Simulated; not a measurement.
# La4Cu4SeS3O4: the cell at several levels of theory, part 2 of 2

Plane waves.

## 3. r2SCAN: cell and atoms

It starts from the cell of step 2.

Input file input.yaml:

```yaml
crystal:
  lattice:
    - [5.6863409173, 0.0, 0.0]
    - [0.0, 5.6863409173, 0.0]
    - [0.0, 0.0, 8.6242489122]
  atoms:
    - { symbol: La, position: [0.5, 0.5, 0.8497132602] }
    - { symbol: La, position: [0.0, 0.0, 0.8516241334] }
    - { symbol: La, position: [0.0, 0.5, 0.1424505019] }
    - { symbol: La, position: [0.5, 0.0, 0.1424505019] }
    - { symbol: Cu, position: [0.2381112981, 0.7618887019, 0.505764053] }
    - { symbol: Cu, position: [0.7618887019, 0.2381112981, 0.505764053] }
    - { symbol: Cu, position: [0.2381112981, 0.2381112981, 0.505764053] }
    - { symbol: Cu, position: [0.7618887019, 0.7618887019, 0.505764053] }
    - { symbol: Se, position: [0.5, 0.5, 0.3384423722] }
    - { symbol: S, position: [0.0, 0.0, 0.3346426356] }
    - { symbol: S, position: [0.0, 0.5, 0.6594637582] }
    - { symbol: S, position: [0.5, 0.0, 0.6594637582] }
    - { symbol: O, position: [0.2500439351, 0.7499560649, 0.9964234666] }
    - { symbol: O, position: [0.7499560649, 0.2500439351, 0.9964234666] }
    - { symbol: O, position: [0.2500439351, 0.2500439351, 0.9964234666] }
    - { symbol: O, position: [0.7499560649, 0.7499560649, 0.9964234666] }
kpoints:
  mp_grid: { grid: [4, 4, 4] }
hamiltonian:
  xc: r2scan
scf:
  occupations: { method: fermi_dirac, width: 0.02 }
relax:
  f_tol: 0.005
  cell: {}
output:
  write_density: true
  write_potential: true
  elf: true
  volumetric_format: npy
```

The program printed:

```text
Engine: dft, x86_64-unknown-linux-gnu
Pseudopotentials: kind: paw
Pseudopotential: La, paw, valence charge 11, recommended cutoff 500 eV (meta_gga), La.paw
Pseudopotential: Cu, paw, valence charge 19, recommended cutoff 500 eV (meta_gga), Cu.paw
Pseudopotential: Se, paw, valence charge 16, recommended cutoff 500 eV (meta_gga), Se.paw
Pseudopotential: S, paw, valence charge 6, recommended cutoff 500 eV (meta_gga), S.paw
Pseudopotential: O, paw, valence charge 6, recommended cutoff 500 eV (meta_gga), O.paw
Functional definition: r2SCAN
  parameter k0 = 0.174
  parameter k1 = 0.065
  parameter a1 = 4.9479
  exchange = r2scan_x(k0 = k0, k1 = k1, a1 = a1)
  correlation = r2scan_c
Crystal: 16 atoms, lattice volume = 278.861 Å³
Basis set: ecut = 500 eV, 7067 PW (Γ), exchange–correlation on 180×180×256 points (64 copies of the dense FFT grid, shifted against one another)
Bands: 107, of which v1, the nominal top of the filled ones, is band 89 counted from 1 (88 counted from 0)
Symmetry: 8 space group operations
Space group: P4mm (ITA 99), of the structure as read, at distance tolerance 6.5e-5 Å
k-points: 18 of 64 (time reversal used)
Non-local potential: La, projectors of the file, l = 0: 3, l = 1: 2, l = 2: 2, l = 3: 3
Non-local potential: Cu, projectors of the file, l = 0: 3, l = 1: 2, l = 2: 3, l = 3: 1
Non-local potential: Se, projectors of the file, l = 0: 2, l = 1: 2, l = 2: 3, l = 3: 1
Non-local potential: S, projectors of the file, l = 0: 2, l = 1: 2, l = 2: 2
Non-local potential: O, projectors of the file, l = 0: 2, l = 1: 2, l = 2: 1
PAW form: soft (Blöchl's): semilocal exchange-correlation on the pseudo side does not see the compensation charge
PAW frozen core: La, regenerated for the run's functional (the file was generated under x = pbe(κ = 0.804, μ = 0.2195149727645171), c = pbe(β = 0.06672455060314922))
PAW frozen core: Cu, regenerated for the run's functional (the file was generated under x = pbe(κ = 0.804, μ = 0.2195149727645171), c = pbe(β = 0.06672455060314922))
PAW frozen core: Se, regenerated for the run's functional (the file was generated under x = pbe(κ = 0.804, μ = 0.2195149727645171), c = pbe(β = 0.06672455060314922))
PAW frozen core: S, regenerated for the run's functional (the file was generated under x = pbe(κ = 0.804, μ = 0.2195149727645171), c = pbe(β = 0.06672455060314922))
PAW frozen core: O, regenerated for the run's functional (the file was generated under x = pbe(κ = 0.804, μ = 0.2195149727645171), c = pbe(β = 0.06672455060314922))
PAW one-centre angular grid: La, 974 points (default); XC on 160 Gauss nodes
PAW one-centre angular grid: Cu, 590 points (default); XC on 160 Gauss nodes
PAW one-centre angular grid: Se, 590 points (default); XC on 160 Gauss nodes
PAW one-centre angular grid: S, 302 points (default); XC on 160 Gauss nodes
PAW one-centre angular grid: O, 302 points (default); XC on 160 Gauss nodes
Initial density: superposition of atomic densities (neutral atoms: chi_scale 0, normalization atom), corrected by the library's trained network
Initial wavefunctions: pseudopotential atomic-orbital guess
Functional: x = r2scan, c = r2scan; τ floored in thin density (d = 2e-4 eV/Å³)
SCF iter   1: F=—  HF=-62079.172105 eV  |F-HF|=—  |Δ(HF+E_count)|=         —  Δρ=2.61e-2  dr2=1.48e0  dr2_τ=3.26e-1  ethr=1.77e-3  ⟨swp⟩=8.2  Hψ=8161  notcnv=0  defer=4
preconditioner: auto → Resta (q_TF=auto, 2.532 Å⁻¹)  ε∞=6.5  [insulator: Δε(μ)=2.225 eV  Ē_g=10.766 eV  σ=0.020 eV  W_gap=1.00  n_scr=74 (ndim 8)  ℏωp=25.2 eV  f_vac=0.000  D(μ)=0.00/eV (n_scr^D=0)  ε∞_Penn≈6.5]
SCF iter   2: F=—  HF=-62079.407663 eV  |F-HF|=—  |Δ(HF+E_count)|=   2.36e-1  Δρ=1.71e-2  dr2=4.71e-1  dr2_τ=1.58e-2  ethr=8.34e-4  ⟨swp⟩=3.6  Hψ=3969  notcnv=0  defer=228
SCF iter   3: F=—  HF=-62079.263212 eV  |F-HF|=—  |Δ(HF+E_count)|=   1.44e-1  Δρ=6.70e-3  dr2=1.06e-1  dr2_τ=2.15e-3  ethr=2.64e-4  ⟨swp⟩=3.1  Hψ=3393  notcnv=0  defer=228
SCF iter   4: F=—  HF=-62079.243208 eV  |F-HF|=—  |Δ(HF+E_count)|=   2.00e-2  Δρ=1.60e-3  dr2=7.48e-3  dr2_τ=4.29e-4  ethr=5.95e-5  ⟨swp⟩=3.6  Hψ=2835  notcnv=0  defer=230
SCF iter   5: F=—  HF=-62079.243824 eV  |F-HF|=—  |Δ(HF+E_count)|=   6.16e-4  Δρ=7.09e-4  dr2=1.10e-3  dr2_τ=4.01e-5  ethr=4.20e-6  ⟨swp⟩=3.1  Hψ=2940  notcnv=0  defer=230
SCF iter   6: F=—  HF=-62079.243466 eV  |F-HF|=—  |Δ(HF+E_count)|=   3.57e-4  Δρ=1.31e-4  dr2=6.82e-5  dr2_τ=2.42e-6  ethr=6.20e-7  ⟨swp⟩=2.0  Hψ=2687  notcnv=0  defer=230
SCF iter   7: F=—  HF=-62079.244086 eV  |F-HF|=—  |Δ(HF+E_count)|=   6.19e-4  Δρ=6.31e-5  dr2=1.01e-5  dr2_τ=1.23e-7  ethr=3.83e-8  ⟨swp⟩=2.0  Hψ=3198  notcnv=0  defer=230
SCF iter   8: F=—  HF=-62079.244088 eV  |F-HF|=—  |Δ(HF+E_count)|=   2.22e-6  Δρ=1.99e-5  dr2=1.21e-6  dr2_τ=5.87e-8  ethr=5.70e-9  ⟨swp⟩=2.0  Hψ=3009  notcnv=0  defer=230
SCF iter   9: F=—  HF=-62079.244087 eV  |F-HF|=—  |Δ(HF+E_count)|=   4.75e-7  Δρ=7.48e-6  dr2=1.47e-7  dr2_τ=8.05e-9  ethr=6.79e-10  ⟨swp⟩=2.0  Hψ=3024  notcnv=0  defer=230
SCF iter  10: F=-62079.244087 eV  HF=-62079.244087 eV  |F-HF|=1.83e-8  |Δ(HF+E_count)|=   4.99e-8  Δρ=4.47e-6  dr2=4.57e-8  dr2_τ=2.87e-9  ethr=5.62e-11  ⟨swp⟩=10.7  Hψ=20718  notcnv=0
SCF 1 converged in 10 iterations: F = -62079.244087 eV  dr2 = 4.57e-8
relax step   1: F+E_penalty+E_count = -62079.24408729 eV  Δ(F+E_penalty+E_count) = +0.000e0 eV  max|allowed force component| = 1.528e-1 eV/Å  Δτ_max = 0.0000 Å  P = -1.316 GPa  Ω = 278.861 Å³  (10 SCF iters, dr2 threshold 1.00e-7 eV, accepted)
[... from here on, the SCF cycles and remarks between the steps are left out ...]
relax step   2: F+E_penalty+E_count = -62079.23198561 eV  Δ(F+E_penalty+E_count) = +1.210e-2 eV  max|allowed force component| = 2.536e-1 eV/Å  Δτ_max = 0.0214 Å  P = +1.083 GPa  Ω = 271.294 Å³  energy of the carried Pulay correction = +2.865e-3 eV  (8 SCF iters, dr2 threshold 1.60e-6 eV, rejected (line search))
relax step   3: F+E_penalty+E_count = -62079.25862752 eV  Δ(F+E_penalty+E_count) = -1.454e-2 eV  max|allowed force component| = 1.238e-1 eV/Å  Δτ_max = 0.0045 Å  P = -0.166 GPa  Ω = 275.979 Å³  energy of the carried Pulay correction = +1.082e-3 eV  (12 SCF iters, accepted)
relax step   4: F+E_penalty+E_count = -62079.26051577 eV  Δ(F+E_penalty+E_count) = -1.888e-3 eV  max|allowed force component| = 9.485e-2 eV/Å  Δτ_max = 0.0061 Å  P = -0.032 GPa  Ω = 275.621 Å³  energy of the carried Pulay correction = +1.217e-3 eV  (6 SCF iters, dr2 threshold 9.58e-7 eV, accepted)
relax step   5: F+E_penalty+E_count = -62079.26210109 eV  Δ(F+E_penalty+E_count) = -1.585e-3 eV  max|allowed force component| = 1.348e-2 eV/Å  Δτ_max = 0.0087 Å  P = -0.002 GPa  Ω = 275.584 Å³  energy of the carried Pulay correction = +1.231e-3 eV  (7 SCF iters, dr2 threshold 5.62e-7 eV, accepted)
relax step   6: F+E_penalty+E_count = -62079.26213756 eV  Δ(F+E_penalty+E_count) = -3.647e-5 eV  max|allowed force component| = 1.373e-3 eV/Å  Δτ_max = 0.0028 Å  P = -0.001 GPa  Ω = 275.570 Å³  energy of the carried Pulay correction = +1.237e-3 eV  (6 SCF iters, dr2 threshold 1.14e-8 eV, accepted)
relax step   7: F+E_penalty+E_count = -62079.26094326 eV  Δ(F+E_penalty+E_count) = +1.194e-3 eV  max|allowed force component| = 1.390e-3 eV/Å  Δτ_max = 0.0000 Å  P = -0.001 GPa  Ω = 275.570 Å³  stress off target by 7.18e-3 GPa  SCF on the basis re-selected at this cell (its energy is not comparable with the rows above)  (7 SCF iters)
basis re-selected at this cell: Δ(F+E_penalty+E_count) = +1.194e-3 eV, ΔP = -0.001 GPa vs the last step (what re-selecting the basis moved, of the pressure what is left beyond the Pulay correction that the steps carried, after the strain that the cell walked since its last selection, with what the two solves' SCF thresholds leave and, on support functions, any second-order correction that the steps lacked; it is no measure of the basis error at this ecutwfc). This SCF's stress stands 7.18e-3 GPa from its target on what of the cell is left free (relax.cell.stress_tol is 5.00e-2 GPa) and its largest allowed force component is 1.39e-3 eV/Å (relax.f_tol is 5.00e-3 eV/Å): within both
SCF converged after 7 iterations
Free energy (F): -62079.260943 eV
Harris-Foulkes:  -62079.260943 eV  (|F-HF|=2.91e-11)
Internal energy: -62079.260943 eV  (E = F + TS)
E sigma→0 (E₀):  -62079.260943 eV
Fermi energy:    12.526423 eV
--- Per-component energies (eV) ---
  E_band       = -2231.455561
  E_kinetic    = 3124.078963
  E_local      = -30844.067307  (includes V_loc(G=0)·N_el)
  E_nonlocal   = 1683.269634
  E_hartree    = 13946.887963
  E_xc         = -1534.894326
  E_vxc        = -1955.184298  (∫ρ·V_xc dr)
  E_paw        = -32897.338616  (= ΣΔE_a)
  E_vpaw       = -2245.906326  (= ΣTr[D̂ρ^β])
  E_aug_tail   = 0.004418  (compensation charges beyond the density's cutoff)
  E_vtau       = 112.573124  (kinetic-family band-sum trace: ∫τ·v_τ [+ j·A + Jᵃ·Aᵃ] dr)
  E_ewald      = -15554.049456
  E_core_change = -3.152217  (= ΣΔE_core)
  E_smearing   = -0.000000  (= −TS)
  E_closure    = 0.000000  (closes the sum)
  Σ components = -62079.260943   (vs F -62079.260943, Δ=0.00e0)
--- Forces (eV/Å), atoms counted from 1 ---
  atom   1  La    -0.00000000    -0.00000000     0.00061235
  atom   2  La    -0.00000000     0.00000000    -0.00068949
  atom   3  La     0.00000000     0.00000000    -0.00085692
  atom   4  La     0.00000000     0.00000000    -0.00085692
  atom   5  Cu     0.00026277    -0.00026277    -0.00015116
  atom   6  Cu    -0.00026277     0.00026277    -0.00015116
  atom   7  Cu     0.00026277     0.00026277    -0.00015116
  atom   8  Cu    -0.00026277    -0.00026277    -0.00015116
  atom   9  Se     0.00000000    -0.00000000     0.00110984
  atom  10  S      0.00000000     0.00000000    -0.00138710
  atom  11  S      0.00000000    -0.00000000    -0.00040721
  atom  12  S     -0.00000000     0.00000000    -0.00040721
  atom  13  O     -0.00036874     0.00036874     0.00088394
  atom  14  O      0.00036874    -0.00036874     0.00088394
  atom  15  O     -0.00036874    -0.00036874     0.00088394
  atom  16  O      0.00036874     0.00036874     0.00088394
  max |Σ_I F_I| component: 4.85e-5 eV/Å
--- Stress (GPa, compression-positive) ---
        0.001914      -0.000000      -0.000000
       -0.000000       0.001914      -0.000000
       -0.000000      -0.000000      -0.007182
  P = ⅓ Tr σ = -0.0011 GPa (-0.011 kbar)
--- Band table (eV; the first three rows and the last of 18) ---
  k-point 0: bands = ["-104.0439", "-104.0426", "-104.0426", "-104.0412", "-59.9140", "-59.9118", "-59.9118", "-59.9098", "-59.9079", "-59.9038", "-59.9038", "-59.9025", "-59.8861", "-59.8843", "-59.8843", "-59.8800", "-36.7118", "-36.7101", "-36.7048", "-36.7048", "-36.6970", "-21.3251", "-21.1066", "-21.0858", "-21.0794", "-8.8772", "-8.8772", "-8.5520", "-7.2287", "-4.7134", "-4.7021", "-4.7021", "-4.6985", "-4.6937", "-4.6937", "-4.4756", "-4.2404", "-4.2404", "-3.4663", "-2.6690", "-2.6690", "-2.1337", "-1.9096", "-1.8638", "-1.7324", "5.6336", "5.6336", "6.1087", "6.3514", "6.9651", "6.9730", "7.0418", "7.0418", "7.0445", "7.1889", "7.1889", "7.4569", "7.4569", "7.7672", "7.9557", "7.9557", "8.2009", "8.2942", "8.6126", "8.6522", "8.6623", "8.8441", "8.8441", "8.8714", "8.8714", "9.0120", "9.0120", "9.1086", "9.1151", "9.4472", "9.5871", "9.6769", "9.6909", "9.6957", "9.6957", "9.9077", "10.0917", "10.0917", "10.2768", "10.3855", "10.3855", "11.1675", "11.5636", "11.5636", "13.4752", "13.7815", "14.0345", "14.1775", "14.5715", "14.6503", "14.9060", "14.9060", "15.0381", "15.1535", "15.1535", "15.2138", "15.2138", "15.2183", "15.2240", "15.2313", "15.2465", "15.2465"]
[... 3 lines left out ...]
--- Relaxed structure (6 steps of the walk, 5 accepted, 1 SCFs on fresh bases) ---
  F+E_penalty+E_count = -62079.26094326 eV   max|allowed force component| = 1.390e-3 eV/Å   (the final SCF, on the basis selected at the relaxed cell)
  cell:  # Å, volume = 275.5696 Å³
    - [5.661351514860722, -1.6762714799825073e-34, 6.076484114936589e-34]
    - [-1.6762714799825073e-34, 5.661351514860722, 0.0]
    - [9.215963706784848e-34, 0.0, 8.597875158143149]
  atoms:
    - { symbol: La, position: [0.5, 0.5, 0.8491184420735922] }
    - { symbol: La, position: [2.9419447323985904e-21, 2.979184539137658e-22, 0.8513984753699738] }
    - { symbol: La, position: [2.941944732398463e-21, 0.5, 0.1429898779239216] }
    - { symbol: La, position: [0.5, 2.979184539137658e-22, 0.1429898779239216] }
    - { symbol: Cu, position: [0.23707298124119053, 0.7629270187588095, 0.505540315911029] }
    - { symbol: Cu, position: [0.7629270187588095, 0.23707298124119053, 0.505540315911029] }
    - { symbol: Cu, position: [0.23707298124119053, 0.23707298124119053, 0.505540315911029] }
    - { symbol: Cu, position: [0.7629270187588095, 0.7629270187588095, 0.505540315911029] }
    - { symbol: Se, position: [0.5, 0.5, 0.3406265985390878] }
    - { symbol: S, position: [2.941944732398429e-21, 2.979184539137658e-22, 0.3352784972584089] }
    - { symbol: S, position: [2.9419447323983692e-21, 0.5, 0.65826461151196] }
    - { symbol: S, position: [0.5, 2.979184539137658e-22, 0.65826461151196] }
    - { symbol: O, position: [0.2500912640474628, 0.7499087359525374, 0.9964771860607644] }
    - { symbol: O, position: [0.7499087359525374, 0.2500912640474628, 0.9964771860607644] }
    - { symbol: O, position: [0.2500912640474628, 0.2500912640474628, 0.9964771860607644] }
    - { symbol: O, position: [0.7499087359525374, 0.7499087359525374, 0.9964771860607644] }
```

Wall time 35 s (1 × NVIDIA H100 80GB HBM3 with 2 threads of AMD EPYC 7R13 (Zen 3), shared host); peak host memory 1.6 GiB.

The path of the relaxation:

| step | energy change (meV/atom) | largest force (eV/Å) | pressure (GPa) | volume (Å³/atom) |
| --- | --- | --- | --- | --- |
| 1 | 0.0 | 0.1528 | -1.32 | 17.429 |
| 2* | 0.8 | 0.2536 | 1.08 | 16.956 |
| 3 | -0.9 | 0.1238 | -0.17 | 17.249 |
| 4 | -1.0 | 0.0949 | -0.03 | 17.226 |
| 5 | -1.1 | 0.0135 | 0.00 | 17.224 |
| 6 | -1.1 | 0.0014 | 0.00 | 17.223 |
| 7 | -1.1 | 0.0014 | 0.00 | 17.223 |

A star marks a trial step that the optimiser took back.

Step 7 solves the same cell on a plane-wave basis chosen anew, so the energy can jump there without a move.

The table lists every geometry solved, with passes on a fresh basis, whose energies don't compare exactly with the rows above.

|  | before | after | change |
| --- | --- | --- | --- |
| a (Å) | 5.686 | 5.661 | -0.44 % |
| c (Å) | 8.624 | 8.598 | -0.31 % |
| volume (Å³/atom) | 17.429 | 17.223 | -1.18 % |
| shortest distance (Å) | 2.367 | 2.359 | -0.34 % |
| space group | P4mm | P4mm | same |

Density in a lattice plane of the grid's cell (edges 5.66 and 8.60 Å, at 0.500 of the third edge), which holds La and Se and S.

Ten even steps from ' ' (0.03 e/Å³) to '@' (35.46 e/Å³):
```
                                
                                
                                
                                
                                
                                
                                
                                
                                
                                
                                
                ..              
              ==@@==            
              ..--..            
                                
                                
                                
                                
                                
                                
```
Columns run along the first of these edges and rows up along the second, over one cell in 16 and 20 even steps from the bottom left corner. Atoms in the plane (fractional): La at (0.50, 0.85), La at (0.00, 0.14), Se at (0.50, 0.34), S at (0.00, 0.66).

ELF in the same plane.

Ten even steps from '0' (0.00) to '9' (0.88):
```
0000005999500000
0000048767840000
3210189303981012
9861179747971168
9996128999821699
4798301454103897
0398510000015893
6897310000013798
8864111111111468
4421123555321124
1111247888742111
0001478767874100
0002588414885200
3211488646884112
9972179999971279
5896127888721698
0397101343101793
4785000000000587
9961000000000169
5200000131000002
```
Columns run along the first of these edges and rows up along the second, over one cell in 16 and 20 even steps from the bottom left corner. Atoms in the plane (fractional): La at (0.50, 0.85), La at (0.00, 0.14), Se at (0.50, 0.34), S at (0.00, 0.66).

Both are smooth fields of the valence electrons: close to the nuclei they are not physical.

The highest ELF values outside the cores: 0.89 beside S, off the lines to its neighbours, 0.9 Å from S; 0.84 in the shell around S, 0.8 Å from S; 0.83 beside Se, off the lines to its neighbours, 0.9 Å from Se.

## 4. The cells side by side

This closing draws on all 2 parts.

| level | a (Å) | c (Å) | volume (Å³/atom) | space group | SCF geometries |
| --- | --- | --- | --- | --- | --- |
| PBE | 5.686 | 8.624 | 17.429 | P4mm | 9 |
| r2SCAN | 5.661 | 8.598 | 17.223 | P4mm | 7 |

The first relaxation changed the volume by +0.7 % from the start. The volume runs from r2SCAN (least) to PBE (most), a spread of 1.2 %, or 0.4 % in length if all axes shared it alike.
